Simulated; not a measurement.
# Molecular dynamics of NaSi₁₆O₃₂

Input file:

```yaml
accuracy: low
crystal:
  lattice:
    - [0.122792, 6.13, 6.129158]
    - [0.122792, -6.13, 6.129158]
    - [7.0213, 0.0, 0.0]
  atoms:
    - { symbol: Si, position: [0.17804595, 0.88569201, 0.62803885] }
    - { symbol: Si, position: [0.36021614, 0.08564751, 0.09502799] }
    - { symbol: Si, position: [0.30933792, 0.59585009, 0.85440496] }
    - { symbol: Si, position: [0.15830938, 0.3943065, 0.43466476] }
    - { symbol: Si, position: [0.38211514, 0.15752144, 0.51479391] }
    - { symbol: Si, position: [0.5692027, 0.37510023, 0.74146081] }
    - { symbol: Si, position: [0.12805934, 0.3183194, 1.00185722] }
    - { symbol: Si, position: [0.9353332, 0.11060875, 0.76447984] }
    - { symbol: O, position: [0.75701199, 0.27011574, 0.26858349] }
    - { symbol: O, position: [0.49212622, 0.00899019, -0.03075874] }
    - { symbol: O, position: [-0.00128905, 0.7779973, 0.07985059] }
    - { symbol: O, position: [0.4819401, 0.76655295, 0.36598293] }
    - { symbol: O, position: [0.59602309, 0.33259933, 0.96374185] }
    - { symbol: O, position: [0.41928424, 0.16844189, 0.28719641] }
    - { symbol: O, position: [0.91806229, 0.16170456, 0.54347469] }
    - { symbol: O, position: [0.09625526, 0.32478339, 0.23300376] }
    - { symbol: O, position: [0.3318016, -0.01433365, 0.57671622] }
    - { symbol: O, position: [0.23881061, 0.94939051, 0.1464396] }
    - { symbol: O, position: [0.16062646, 0.49450235, 0.9304832] }
    - { symbol: O, position: [0.26987946, 0.53970303, 0.3673068] }
    - { symbol: O, position: [0.27995872, 0.21538277, 0.9594348] }
    - { symbol: O, position: [0.06942103, 0.98024029, 0.77687549] }
    - { symbol: O, position: [0.23358501, 0.26744735, 0.57105014] }
    - { symbol: O, position: [0.43108522, 0.50116636, 0.7219052] }
    - { symbol: Si, position: [0.6829862, 0.40402811, 0.14397121] }
    - { symbol: Si, position: [0.85251892, 0.57094661, 0.59480204] }
    - { symbol: Si, position: [0.82423576, 0.11470455, 0.3556565] }
    - { symbol: Si, position: [0.63684646, 0.92306476, 0.88048257] }
    - { symbol: Si, position: [0.84755783, 0.69660567, -0.01178024] }
    - { symbol: Si, position: [0.06748177, 0.90977835, 0.21817729] }
    - { symbol: Si, position: [0.64056912, 0.81569954, 0.468362] }
    - { symbol: Si, position: [0.42410127, 0.61207257, 0.26372314] }
    - { symbol: O, position: [0.23737678, 0.73062144, 0.72733317] }
    - { symbol: O, position: [0.00942329, 0.48404884, 0.52547682] }
    - { symbol: O, position: [0.53046058, 0.2178835, 0.62863237] }
    - { symbol: O, position: [0.97839972, 0.26022546, 0.88931055] }
    - { symbol: O, position: [0.08084649, 0.84015099, 0.4359415] }
    - { symbol: O, position: [0.89571159, 0.68473907, 0.7669917] }
    - { symbol: O, position: [0.39246118, 0.65932586, 0.04299288] }
    - { symbol: O, position: [0.59750919, 0.82294747, 0.69437555] }
    - { symbol: O, position: [0.82349785, 0.52347054, 0.08009681] }
    - { symbol: O, position: [0.72987927, 0.44033294, 0.65506871] }
    - { symbol: O, position: [0.69110783, 0.98634672, 0.3938277] }
    - { symbol: O, position: [0.77162789, 0.04757018, 0.84164658] }
    - { symbol: O, position: [0.78110581, 0.68873134, 0.43208627] }
    - { symbol: O, position: [0.55721839, 0.48297605, 0.28357081] }
    - { symbol: O, position: [0.69643437, 0.79708859, 0.03880736] }
    - { symbol: O, position: [0.94829847, 0.05052869, 0.2001105] }
    - { symbol: Na, position: [0.04004727, 0.58630515, 0.23775785] }
magnetization:
  spin_polarized: true
basis:
  ecutwfc: 420.0
kpoints:
  mp_grid: { grid: [1, 1, 2] }
hamiltonian:
  xc: pbe
  dispersion: d3bj
  pseudopotentials: { kind: paw, paw: { folder: soft_1 } }
scf:
  occupations: { method: fermi_dirac, width: 0.02 }
  lower_state_search: "off"
  convergence: { dr2_threshold: 0.01 }
  max_iter: 78
md:
  timestep: 1
  n_steps: 200
  ensemble: nvt_nose_hoover
  temperature: 600.0
  initial_velocities: maxwell_boltzmann
  seed: 848641
  nose_hoover: { tau: 200.0, chain_length: 3 }
```

Launched with:

```bash
$ dft run input.yaml --threads 2 --pin off --max-ram 5120MiB --backend cpu --events-out ev --progress --plain --runs-dir out
```

It starts from a relaxed structure.

Output, in part (step lines):

```
md step     0: t =     0.00 fs  T =   600.0 K  F+E_penalty+E_count = -29874.28238027 eV  E_kin = 3.722688 eV  conserved = -29870.55969230 eV  (7 SCF iters)
md step     1: t =     1.00 fs  T =   589.1 K  F+E_penalty+E_count = -29874.21459349 eV  E_kin = 3.655288 eV  conserved = -29870.55930559 eV  (3 SCF iters)
md step     2: t =     2.00 fs  T =   557.7 K  F+E_penalty+E_count = -29874.01679327 eV  E_kin = 3.460070 eV  conserved = -29870.55672778 eV  (3 SCF iters)
md step     3: t =     3.00 fs  T =   509.5 K  F+E_penalty+E_count = -29873.71424581 eV  E_kin = 3.161078 eV  conserved = -29870.55318868 eV  (3 SCF iters)
md step     4: t =     4.00 fs  T =   450.9 K  F+E_penalty+E_count = -29873.34701351 eV  E_kin = 2.797892 eV  conserved = -29870.54917907 eV  (3 SCF iters)
md step     5: t =     5.00 fs  T =   390.0 K  F+E_penalty+E_count = -29872.96495163 eV  E_kin = 2.419771 eV  conserved = -29870.54530312 eV  (3 SCF iters)
md step     6: t =     6.00 fs  T =   335.3 K  F+E_penalty+E_count = -29872.61773480 eV  E_kin = 2.080443 eV  conserved = -29870.53750885 eV  (2 SCF iters)
md step     7: t =     7.00 fs  T =   293.3 K  F+E_penalty+E_count = -29872.35379642 eV  E_kin = 1.819543 eV  conserved = -29870.53459520 eV  (3 SCF iters)
[... lines left out ...]
```

The steps, from the saved trajectory:

```json
{"time (fs)": "0", "T (K)": "600", "potential energy less start (eV)": "0.000", "conserved less start (meV/atom)": "0.00"}
{"time (fs)": "6", "T (K)": "335", "potential energy less start (eV)": "1.665", "conserved less start (meV/atom)": "0.45"}
{"time (fs)": "12", "T (K)": "320", "potential energy less start (eV)": "1.775", "conserved less start (meV/atom)": "0.68"}
{"time (fs)": "18", "T (K)": "322", "potential energy less start (eV)": "1.765", "conserved less start (meV/atom)": "0.75"}
{"time (fs)": "24", "T (K)": "231", "potential energy less start (eV)": "2.358", "conserved less start (meV/atom)": "1.26"}
{"time (fs)": "30", "T (K)": "323", "potential energy less start (eV)": "1.808", "conserved less start (meV/atom)": "1.48"}
{"time (fs)": "36", "T (K)": "256", "potential energy less start (eV)": "2.252", "conserved less start (meV/atom)": "1.90"}
{"time (fs)": "42", "T (K)": "320", "potential energy less start (eV)": "1.880", "conserved less start (meV/atom)": "2.26"}
{"time (fs)": "48", "T (K)": "328", "potential energy less start (eV)": "1.855", "conserved less start (meV/atom)": "2.52"}
{"time (fs)": "54", "T (K)": "241", "potential energy less start (eV)": "2.435", "conserved less start (meV/atom)": "3.06"}
{"time (fs)": "60", "T (K)": "273", "potential energy less start (eV)": "2.272", "conserved less start (meV/atom)": "3.49"}
{"time (fs)": "66", "T (K)": "305", "potential energy less start (eV)": "2.118", "conserved less start (meV/atom)": "4.08"}
{"time (fs)": "72", "T (K)": "258", "potential energy less start (eV)": "2.454", "conserved less start (meV/atom)": "4.65"}
{"time (fs)": "78", "T (K)": "334", "potential energy less start (eV)": "2.024", "conserved less start (meV/atom)": "5.12"}
{"time (fs)": "84", "T (K)": "368", "potential energy less start (eV)": "1.855", "conserved less start (meV/atom)": "5.37"}
{"time (fs)": "90", "T (K)": "317", "potential energy less start (eV)": "2.210", "conserved less start (meV/atom)": "5.65"}
{"time (fs)": "96", "T (K)": "360", "potential energy less start (eV)": "1.998", "conserved less start (meV/atom)": "6.15"}
{"time (fs)": "102", "T (K)": "345", "potential energy less start (eV)": "2.124", "conserved less start (meV/atom)": "6.20"}
{"time (fs)": "108", "T (K)": "324", "potential energy less start (eV)": "2.308", "conserved less start (meV/atom)": "6.74"}
{"time (fs)": "114", "T (K)": "345", "potential energy less start (eV)": "2.208", "conserved less start (meV/atom)": "6.78"}
{"time (fs)": "120", "T (K)": "297", "potential energy less start (eV)": "2.557", "conserved less start (meV/atom)": "7.22"}
{"time (fs)": "126", "T (K)": "424", "potential energy less start (eV)": "1.807", "conserved less start (meV/atom)": "7.34"}
{"time (fs)": "132", "T (K)": "406", "potential energy less start (eV)": "1.961", "conserved less start (meV/atom)": "7.45"}
{"time (fs)": "138", "T (K)": "352", "potential energy less start (eV)": "2.350", "conserved less start (meV/atom)": "7.92"}
{"time (fs)": "144", "T (K)": "451", "potential energy less start (eV)": "1.767", "conserved less start (meV/atom)": "7.85"}
{"time (fs)": "150", "T (K)": "381", "potential energy less start (eV)": "2.244", "conserved less start (meV/atom)": "8.06"}
{"time (fs)": "156", "T (K)": "406", "potential energy less start (eV)": "2.126", "conserved less start (meV/atom)": "8.20"}
{"time (fs)": "162", "T (K)": "374", "potential energy less start (eV)": "2.361", "conserved less start (meV/atom)": "8.31"}
{"time (fs)": "168", "T (K)": "357", "potential energy less start (eV)": "2.517", "conserved less start (meV/atom)": "8.74"}
{"time (fs)": "174", "T (K)": "435", "potential energy less start (eV)": "2.060", "conserved less start (meV/atom)": "8.70"}
{"time (fs)": "180", "T (K)": "391", "potential energy less start (eV)": "2.371", "conserved less start (meV/atom)": "8.88"}
{"time (fs)": "186", "T (K)": "389", "potential energy less start (eV)": "2.407", "conserved less start (meV/atom)": "8.86"}
{"time (fs)": "192", "T (K)": "333", "potential energy less start (eV)": "2.791", "conserved less start (meV/atom)": "9.11"}
{"time (fs)": "198", "T (K)": "401", "potential energy less start (eV)": "2.399", "conserved less start (meV/atom)": "9.31"}
```

All steps were run. The conserved energy wandered by up to 9.3 meV per atom (net 9.3 meV per atom), which is poor conservation. The mean temperature of the second half is 37 % below the set value. A run of 0.2 ps of so small a system gives no equilibrium averages. The SCF threshold is loose, so the forces are noisy. Limits of this set-up: coarse k mesh, a small cell, in which the defect meets its images, low accuracy level.

Mean squared displacements from the first frame to the last, about the centre of mass: Si 0.02 Å², O 0.07 Å², Na 0.39 Å².

Last frame:

```xyz
49
Lattice="0.1228 6.1300 6.1292 0.1228 -6.1300 6.1292 7.0213 0.0000 0.0000" Properties=species:S:1:pos:R:3
Si 4.391 -4.375 6.457
Si 0.835 1.714 2.779
Si 6.099 -1.771 5.630
Si 3.089 -1.558 3.409
Si 3.694 1.219 3.247
Si 5.311 1.201 5.781
Si 7.050 -1.092 2.782
Si 5.565 5.065 6.303
O 2.069 3.024 6.535
O 0.094 3.091 2.980
O 0.655 -4.874 4.755
O 2.725 -1.750 7.698
O 6.806 1.790 5.688
O 2.117 1.283 3.673
O 4.171 4.235 6.341
O 1.691 -1.266 2.725
O 3.750 2.026 1.819
O 1.270 -4.534 7.367
O 6.474 -1.944 4.003
O 2.710 -1.489 4.989
O 6.682 0.514 3.039
O 5.400 -5.593 6.363
O 4.061 -0.323 2.908
O 5.200 -0.421 5.847
Si 1.121 1.797 6.726
Si 4.244 1.640 8.664
Si 2.698 4.246 5.737
Si 6.472 -1.744 9.470
Si 0.104 1.071 9.451
Si 1.697 -5.216 5.951
Si 3.450 -1.183 9.006
Si 2.078 -1.049 6.438
O 5.363 -3.109 6.022
O 3.545 -3.050 3.081
O 4.587 1.849 4.373
O 6.496 4.578 7.501
O 3.088 -4.511 5.473
O 5.524 1.377 9.684
O 0.573 -1.730 6.329
O 5.005 -1.749 8.739
O 0.675 2.030 8.277
O 4.752 1.848 7.145
O 2.757 -2.027 10.218
O 6.369 4.733 4.952
O 3.200 0.471 9.005
O 2.130 0.543 6.566
O 0.276 -0.440 8.889
O 1.868 5.550 6.138
Na 1.466 -3.053 4.312
```

Time of the run: 14 min on 2 threads of Arm Neoverse V2, on a shared host, peak memory 1.2 GiB.
